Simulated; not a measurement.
**C2HGa+ (doublet): one geometry, many settings**

Aim: run C2HGa+ (doublet) at one geometry under a spread of methods and options, and see what each costs and gives.

Program: an electronic-structure code, Gaussian basis. Level of theory: the settings change from run to run. These are calculated values, not measurements.

26 further runs of the same task are left out: 3 for a known fault of the program, 7 that didn't finish, 16 set aside as unsound or not needed.

## 1. What is computed

The geometry is a PBE0/def2-TZVP stationary point (not a proven minimum) of the parent state, kept for this charge and spin. No spin-orbit coupling is included. The filled d shell of Ga may be among the frozen orbitals whatever the setting's name suggests; the logs give the count.

4 atoms, charge 1, spin multiplicity 2.

Atoms are counted from 1 here; the program's logs count them from 0.

Bond lengths: C1–C2 1.234 Å, C2–Ga3 1.932 Å, Ga3–H4 1.589 Å. Angles: C1–C2–Ga3 153.4°, C2–Ga3–H4 118.5°.

## 2. CCSD/cc-pVDZ

in.yaml reads:

```yaml
crystal:
  periodic: [false, false, false]
  atoms:
    - {symbol: C, position_ang: [0.000000, -0.079629, 2.463328]}
    - {symbol: C, position_ang: [0.000000, 0.277658, 1.282178]}
    - {symbol: Ga, position_ang: [0.000000, -0.051396, -0.621976]}
    - {symbol: H, position_ang: [0.000000, 1.195550, -1.607336]}
basis:
  gaussian: {orbitals: cc-pVDZ}
total_charge: 1
magnetization: {spin_polarized: false, initial_magnetization: 1}
hamiltonian: {xc: {name: r2SCAN}}
correlation: {method: ccsd, electrons: outside_noble_gas}
scf: {lower_state_search: full}
```

Run with:

```console
dft run in.yaml --threads 1 --pin off --events-out ev --progress --plain --max-ram 2393MiB
```

The log of the run (excerpt; [...] marks lines left out):

```text
Functional definition: r2SCAN
  name "r2SCAN"
  cite "Furness, Kaplan, Ning, Perdew & Sun, J. Phys. Chem. Lett. 11, 8208 (2020) doi:10.1021/acs.jpclett.0c02405"
  cite "Furness, Kaplan, Ning, Perdew & Sun, J. Phys. Chem. Lett. 11, 9248 (2020) doi:10.1021/acs.jpclett.0c03077"
  parent r2scan
[...]
634 factors; integrals over basis functions are off by at most 8.6e-4 eV
[...]
mean field -54451.12885243 eV, -2001.0420770262 hartree, gradient 1.1e-6 eV, S^2 0.750000; 9 other end points of the search recorded, 0 dependent functions left out
unrestricted determinant -54397.50324210 eV, -1999.0713721952 hartree, S^2 1.3831
16 core orbitals not correlated: weight in the atoms' cores, before any rotation towards them, 0.997 or more for the frozen orbitals, at most 0.001 for the correlated occupied ones
reference -54396.05804286 eV, -1999.0182621026 hartree; 6, 5 occupied and 38, 39 virtual orbitals, 634 factors
second order -7.93784347 eV of doubles, -0.47685290 eV of singles
cycle   1  -7.93094553 eV  change    4.8e-1 eV  update   1.2e-1
[...]
cycle  17  -8.53034398 eV  change   -3.7e-6 eV  update   1.2e-5
Total energy: -54404.58838683 eV, -1999.3317464616 hartree
```

It took 9.5 s on 1 thread of Intel Xeon 6975P-C, shared host.

From the report: correlation -8.5303 eV; T1 0.040; largest double amplitude 0.08. The orbitals are Kohn-Sham ones, so correlation energy and T1 don't compare with those on Hartree-Fock orbitals.

## 3. MP2 on UHF/6-31G*

in.yaml reads:

```yaml
crystal:
  periodic: [false, false, false]
  atoms:
    - {symbol: C, position_ang: [0.000000, -0.079629, 2.463328]}
    - {symbol: C, position_ang: [0.000000, 0.277658, 1.282178]}
    - {symbol: Ga, position_ang: [0.000000, -0.051396, -0.621976]}
    - {symbol: H, position_ang: [0.000000, 1.195550, -1.607336]}
basis:
  gaussian: {orbitals: "6-31G*"}
total_charge: 1
magnetization: {spin_polarized: true, initial_magnetization: 1}
correlation: {method: mp2, electrons: outside_noble_gas}
output: {forces: true}
```

The command is unchanged.

The log of the run (excerpt; [...] marks lines left out):

```text
Functional definition: HF
  name "HF"
  cite "Fock, Z. Phys. 61, 126 (1930) doi:10.1007/BF01340294"
  parent pbe
[...]
631 factors; integrals over basis functions are off by at most 7.9e-4 eV
[...]
mean field -54390.57834887 eV, -1998.8168870627 hartree, gradient 2.9e-6 eV, S^2 1.412590; 16 other end points of the search recorded, 0 dependent functions left out
16 core orbitals not correlated: weight in the atoms' cores, before any rotation towards them, 0.998 or more for the frozen orbitals, at most 0.002 for the correlated occupied ones
reference -54390.57834887 eV, -1998.8168870627 hartree; 6, 5 occupied and 45, 46 virtual orbitals, 631 factors
second order -5.96386574 eV of doubles, -0.00000000 eV of singles
[...]
Total energy: -54396.54221460 eV, -1999.0360550860 hartree
Atom 0 at     0.000000    -0.079629     2.463328 Å, force    -0.000000     0.885553    -2.116354 eV/Å
Atom 1 at     0.000000     0.277658     1.282178 Å, force     0.000000    -2.184456     1.108796 eV/Å
Atom 2 at     0.000000    -0.051396    -0.621976 Å, force    -0.000000     2.292909     1.707256 eV/Å
Atom 3 at     0.000000     1.195550    -1.607336 Å, force    -0.000000    -0.994007    -0.699699 eV/Å
Dipole moment:    -0.000000    -0.388368    -0.354356 e Å
```

Run time: 7.5 s. Hardware: 1 thread of Intel Xeon 6975P-C, shared host.

From the report: ⟨S²⟩ of the determinant 1.413 (pure doublet: 0.75). The determinant is far from a pure spin state, so its energy mixes those of several spin states (harmless only where they are near-degenerate, as at dissociation).

## 4. BCCD(T) on UHF/cc-pVDZ

Changes to in.yaml since step 3:

```diff
@@ -8,6 +8,6 @@
 basis:
-  gaussian: {orbitals: "6-31G*"}
+  gaussian: {orbitals: cc-pVDZ}
 total_charge: 1
 magnetization: {spin_polarized: true, initial_magnetization: 1}
-correlation: {method: mp2, electrons: outside_noble_gas}
+correlation: {method: bccd_t, electrons: outside_noble_gas, diis_vectors: 1}
 output: {forces: true}
```

The command is unchanged.

The log of the run (excerpt; [...] marks lines left out):

```text
Functional definition: HF
  name "HF"
  cite "Fock, Z. Phys. 61, 126 (1930) doi:10.1007/BF01340294"
  parent pbe
[...]
634 factors; integrals over basis functions are off by at most 8.6e-4 eV
[...]
mean field -54397.50324210 eV, -1999.0713721953 hartree, gradient 2.1e-6 eV, S^2 1.383122; 19 other end points of the search recorded, 0 dependent functions left out
determinant -54397.50324210 eV, -1999.0713721953 hartree, with singles and doubles -54404.86043326 eV, -1999.3417439835 hartree
determinant -54396.93345392 eV, -1999.0504328656 hartree, with singles and doubles -54404.64636729 eV, -1999.3338772041 hartree
determinant -54396.54039423 eV, -1999.0359881886 hartree, with singles and doubles -54403.77713983 eV, -1999.3019336842 hartree
determinant -54395.75218602 eV, -1999.0070220710 hartree, with singles and doubles -54402.30590790 eV, -1999.2478669079 hartree
[...]
16 core orbitals not correlated: weight in the atoms' cores, before any rotation towards them, 0.998 or more for the frozen orbitals, at most 0.002 for the correlated occupied ones
reference -54397.50324210 eV, -1999.0713721953 hartree; 6, 5 occupied and 38, 39 virtual orbitals, 634 factors
second order -6.03379588 eV of doubles, -0.00000000 eV of singles
cycle   1  -7.35510787 eV  change    3.9e-2 eV  update   4.9e-2
[...]
cycle   9  -7.36904574 eV  change    1.1e-7 eV  update   6.2e-7
perturbative correction -0.45699482 eV, -0.0167942499 hartree
[...]
Total energy: -54405.32928266 eV, -1999.3589738811 hartree
Atom 0 at     0.000000    -0.079629     2.463328 Å, force     0.000000    -0.783950     2.960306 eV/Å
Atom 1 at     0.000000     0.277658     1.282178 Å, force    -0.000000    -0.304537    -3.580976 eV/Å
Atom 2 at     0.000000    -0.051396    -0.621976 Å, force    -0.000000     1.963922     1.321643 eV/Å
Atom 3 at     0.000000     1.195550    -1.607336 Å, force    -0.000000    -0.875435    -0.700973 eV/Å
Dipole moment:     0.000000    -0.336061    -0.456149 e Å
```

Wall time 27 s (1 thread of Intel Xeon 6975P-C, shared host); peak memory 0.32 GiB.

From the report: ⟨S²⟩ of the determinant 1.383 (pure doublet: 0.75); correlation -7.8260 eV; largest double amplitude 0.08. The determinant is far from a pure spin state, so its energy mixes those of several spin states (harmless only where they are near-degenerate, as at dissociation).

## 5. CCSD(T)/cc-pVDZ

Changes to in.yaml since step 4:

```diff
@@ -10,4 +10,7 @@
 total_charge: 1
-magnetization: {spin_polarized: true, initial_magnetization: 1}
-correlation: {method: bccd_t, electrons: outside_noble_gas, diis_vectors: 1}
+magnetization: {spin_polarized: false, initial_magnetization: 1}
+hamiltonian: {xc: {name: B3LYP}, pseudopotentials: {relativity: none}}
+correlation: {method: ccsd_t, electrons: valence}
+accuracy: high
+scf: {lower_state_search: off}
 output: {forces: true}
```

Launched as before.

The log of the run (excerpt; [...] marks lines left out):

```text
Functional definition: B3LYP
  name "B3LYP"
  cite "Stephens, Devlin, Chabalowski & Frisch, J. Phys. Chem. 98, 11623 (1994) doi:10.1021/j100096a001"
  cite "Becke, Phys. Rev. A 38, 3098 (1988) doi:10.1103/PhysRevA.38.3098"
  cite "Lee, Yang & Parr, Phys. Rev. B 37, 785 (1988) doi:10.1103/PhysRevB.37.785"
  cite "Vosko, Wilk & Nusair, Can. J. Phys. 58, 1200 (1980) doi:10.1139/p80-159"
[...]
1262 factors; integrals over basis functions are off by at most 4.4e-9 eV
[...]
mean field -54454.12410577 eV, -2001.1521505561 hartree, gradient 7.5e-8 eV, S^2 0.750000; 0 other end points of the search recorded, 0 dependent functions left out
11 core orbitals not correlated: weight in the atoms' cores, before any rotation towards them, 1.000 or more for the frozen orbitals, at most 0.000 for the correlated occupied ones
reference -54396.06375540 eV, -1999.0184720348 hartree; 11, 10 occupied and 38, 39 virtual orbitals, 1262 factors
second order -8.59866105 eV of doubles, -0.65715692 eV of singles
cycle   1  -8.59406946 eV  change    6.5e-1 eV  update   1.3e-1
[...]
cycle  35  -9.23817118 eV  change   7.8e-10 eV  update   2.1e-9
perturbative correction -0.54422089 eV, -0.0199997487 hartree
[...]
Total energy: -54405.84614747 eV, -1999.3779683127 hartree
Atom 0 at     0.000000    -0.079629     2.463328 Å, force    -0.000000    -0.784322     2.995633 eV/Å
Atom 1 at     0.000000     0.277658     1.282178 Å, force     0.000000    -0.351113    -3.836394 eV/Å
Atom 2 at     0.000000    -0.051396    -0.621976 Å, force     0.000000     2.122150     1.457643 eV/Å
Atom 3 at     0.000000     1.195550    -1.607336 Å, force    -0.000000    -0.986716    -0.616882 eV/Å
Dipole moment:     0.000000    -0.321309    -0.435660 e Å
Checks for a lower state left out: starts, cluster_reference, orbital_swaps, neighbouring_geometries, increment
```

Run time: 32 s. Hardware: 1 thread of Intel Xeon 6975P-C, shared host; peak memory 0.47 GiB.

From the report: correlation -9.7824 eV; T1 0.031; largest double amplitude 0.08. The orbitals are Kohn-Sham ones, so correlation energy and T1 don't compare with those on Hartree-Fock orbitals.

## 6. The runs in one table

```csv
level,correlated,functions,energy (eV),time
CCSD/cc-pVDZ (on r2SCAN orbitals),outside noble gas,60,-54404.5884,9.5 s
MP2 on UHF/6-31G*,outside noble gas,67,-54396.5422,7.5 s
BCCD(T) on UHF/cc-pVDZ,outside noble gas,60,-54405.3293,27 s
CCSD(T)/cc-pVDZ (on B3LYP orbitals),valence,60,-54405.8461,32 s
```

## 7. Results

| quantity | value |
| --- | --- |
| runs | 4 |
| quickest | MP2 on UHF/6-31G*, 7.5 s |
| slowest | CCSD(T)/cc-pVDZ (on B3LYP orbitals), 32 s |

**Reading.** Total energies in different bases, with other cores or another treatment of relativity can't be set against each other. CCSD(T)/cc-pVDZ (on B3LYP orbitals) took 4 times as long as MP2 on UHF/6-31G*; the jobs differ in more than the method.
